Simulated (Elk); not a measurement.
# HoZn under changes of volume

One of the cells (22.778 Å³/atom); the others are scaled copies at fixed shape and fractional positions:

```
Ho Zn
1.0
     3.57150    0.00000    0.00000
     0.00000    3.57150    0.00000
     0.00000    0.00000    3.57150
Ho Zn
1 1
Direct
  0.00000 0.00000 0.00000
  0.50000 0.50000 0.50000
```

```yaml
Program: Elk 11.2.3 (patched build)
Functional: PBE
Potentials_or_basis: APW+lo converged
rgkmax: 10
k_mesh: 8 × 8 × 8
Occupations: fermi-dirac, width 0.05 eV
Spin: collinear spin, ferromagnetic start
Seed_fields_in_the_spheres: "[4.0, 0.0] a.u."
```

```csv
volume (Å³/atom),energy over the lowest point (meV/atom),moment (μB per cell)
20.992,47.16,3.52
21.438,30.64,3.52
21.885,18.19,3.51
22.778,?,?
23.225,0.36,3.50
23.672,0.00,3.50
```

Task: What does the run at 22.778 Å³/atom give?

Result: Energy over the lowest point 3.30 meV/atom; moment 3.51 μB per cell.

Worked out: A Birch-Murnaghan fit of order 3 (a polynomial in V^(-2/3)) to the other rows has its minimum at 23.52 Å³/atom with B0 = V·E''(V) = 45 GPa and B' = 4.6. It gives 3.34 meV/atom at 22.778 Å³/atom, against the run's 3.30. 

Energies are extrapolated to zero smearing.

Caveats: no other magnetic states were tried; the magnetic or orbital state may not be the lowest; without U or exact exchange the f levels are misplaced, which can shift volumes.

Cost: 6 timed runs behind this (PBE equation of state; inputs of 2 atoms) took 4 to 4.2 min of wall time each (median 4.1 min), on 4 threads of Arm Neoverse N1. Launch command: `OMP_NUM_THREADS=4 elk`. The hosts were shared with other jobs.
